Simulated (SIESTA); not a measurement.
# AlAu (Pm-3m) in SIESTA: reference runs, part 2 of 2

SIESTA 5.4.2. The steps go on from the part before.

**3. Single point, PBE (atoms moved at random, drawn with an rms of 0.05 Å)**

Contents of AlAu.fdf:

```
SystemName                      AlAu
SystemLabel                     AlAu
NumberOfSpecies                 2
NumberOfAtoms                   2
%block ChemicalSpeciesLabel
  1  79 Au
  2  13 Al
%endblock ChemicalSpeciesLabel

LatticeConstant                 1.0 Ang
%block LatticeVectors
     3.2239420000     0.0000000000     0.0000000000
     0.0000000000     3.2239420000     0.0000000000
     0.0000000000     0.0000000000     3.2239420000
%endblock LatticeVectors
AtomicCoordinatesFormat         Fractional
%block AtomicCoordinatesAndAtomicSpecies
     0.4922070000     0.4970150000     0.4941560000  1  Au
    -0.0057380000     0.0087790000     0.0098280000  2  Al
%endblock AtomicCoordinatesAndAtomicSpecies

%block kgrid.MonkhorstPack
    8   0   0  0.0
    0   8   0  0.0
    0   0   8  0.0
%endblock kgrid.MonkhorstPack
XC.Functional                   GGA
XC.Authors                      PBE
PAO.BasisSize                   DZP
PAO.EnergyShift                 0.003 Ry
Mesh.Cutoff                     800 Ry
OccupationFunction              FD
ElectronicTemperature           0.05 eV
MaxSCFIterations                120
SCF.MustConverge                false
SCF.Mixer.Method                Pulay
SCF.Mixer.Weight                0.25
SCF.Mixer.History               8
SCF.DM.Tolerance                5.0e-05
SCF.H.Tolerance                 1.0e-03 eV
WriteForces                     true
Charge.Mulliken                 end
%block PAO.Basis
  Au 5
  n=5 0 2
    2.662 0.000
  n=6 0 2
    7.025 0.000
  n=5 1 2
    3.170 0.000
  n=6 1 1
    7.025
  n=5 2 2
    5.458 0.000
%endblock PAO.Basis
```

Potentials or basis: PseudoDojo 0.4 standard (PBE files), DZP (energy shift 0.003 Ry; two zetas on semicore shells).

The run is started by

```sh
$ siesta < AlAu.fdf > AlAu.out 2>&1
```

AlAu.out:

```text
Version         : 5.4.2

                           ***********************
                           *  WELCOME TO SIESTA  *
                           ***********************

 NOTE: Siesta V5 introduces some new defaults for basis-set generation
 NOTE: which might lead to slightly different numerical results.
 NOTE: Please see the manual for full details and compatibility measures.

reinit: Reading from standard input
reinit: Dumping input in INPUT_TMP.38144
************************** Dump of input data file ****************************
SystemName                      AlAu
SystemLabel                     AlAu
NumberOfSpecies                 2
NumberOfAtoms                   2
%block ChemicalSpeciesLabel
  1  79 Au
  2  13 Al
%endblock ChemicalSpeciesLabel
LatticeConstant                 1.0 Ang
%block LatticeVectors
     3.2239420000     0.0000000000     0.0000000000
     0.0000000000     3.2239420000     0.0000000000
     0.0000000000     0.0000000000     3.2239420000
%endblock LatticeVectors
AtomicCoordinatesFormat         Fractional
%block AtomicCoordinatesAndAtomicSpecies
     0.4922070000     0.4970150000     0.4941560000  1  Au
    -0.0057380000     0.0087790000     0.0098280000  2  Al
%endblock AtomicCoordinatesAndAtomicSpecies
%block kgrid.MonkhorstPack
    8   0   0  0.0
    0   8   0  0.0
[... 707 lines left out ...]

siesta: Cell volume =         33.509015 Ang**3

siesta: Pressure (static):
siesta:                Solid            Molecule  Units
siesta:          -0.00003268         -0.00006014  Ry/Bohr**3
siesta:          -0.00300049         -0.00552212  eV/Ang**3
siesta:          -4.80731635         -8.84741849  kBar

Basis Enthalpy Calculation:
    Basis Pressure for species 1(Au) :      0.2000000 GPa
    Basis Pressure for species 2(Al) :      0.2000000 GPa

    Orbital volume contribution        =           2.678369 eV
    (Free)E + p_basis*V_orbitals       =       -4093.084470 eV
    (Free)Eharris+ p_basis*V_orbitals  =       -4093.084470 eV

mulliken: Atomic and Orbital Populations:

Species: Au
Atom  Qatom  Qorb
               5s      5s      6s      6s      5py     5pz     5px     5py
               5pz     5px     6py     6pz     6px     5dxy    5dyz    5dz2
               5dxz    5dx2-y2 5dxy    5dyz    5dz2    5dxz    5dx2-y2
   1 18.408   1.889   0.040   0.296   0.061   1.928   1.928   1.928   0.077
              0.077   0.077   0.240   0.240   0.240   1.766   1.766   1.874

              1.766   1.874   0.083   0.083   0.044   0.083   0.044

Species: Al
Atom  Qatom  Qorb
               3s      3s      3py     3pz     3px     3py     3pz     3px
               3Pdxy   3Pdyz   3Pdz2   3Pdxz   3Pdx2-y2
   2  3.592   0.971   0.124   0.618   0.617   0.619  -0.035  -0.035  -0.035
              0.170   0.170   0.119   0.170   0.119

mulliken: Qtot =       22.000

Mulliken Atomic Populations:
Atom #   charge [q] valence [e]  Species
     1     0.592259   18.407741  Au
     2    -0.592259    3.592259  Al
 Total     0.000000

Job completed
```

What came out:

| Item | Value |
| --- | --- |
| Free energy | -4095.7628 eV |
| Pressure | -0.5 GPa |
| Largest force | 0.109 eV/Å |
| Band gap on the k mesh | none (metal or under the smearing width) |

Forces on the atoms (eV/Å):
```
Au   0.011  0.064  0.085
Al  -0.012 -0.065 -0.086
```

Caveat: short orbitals over semicore shells can move pressures by several GPa; the basis of atomic orbitals isn't converged, which shifts pressures, moduli and gaps.
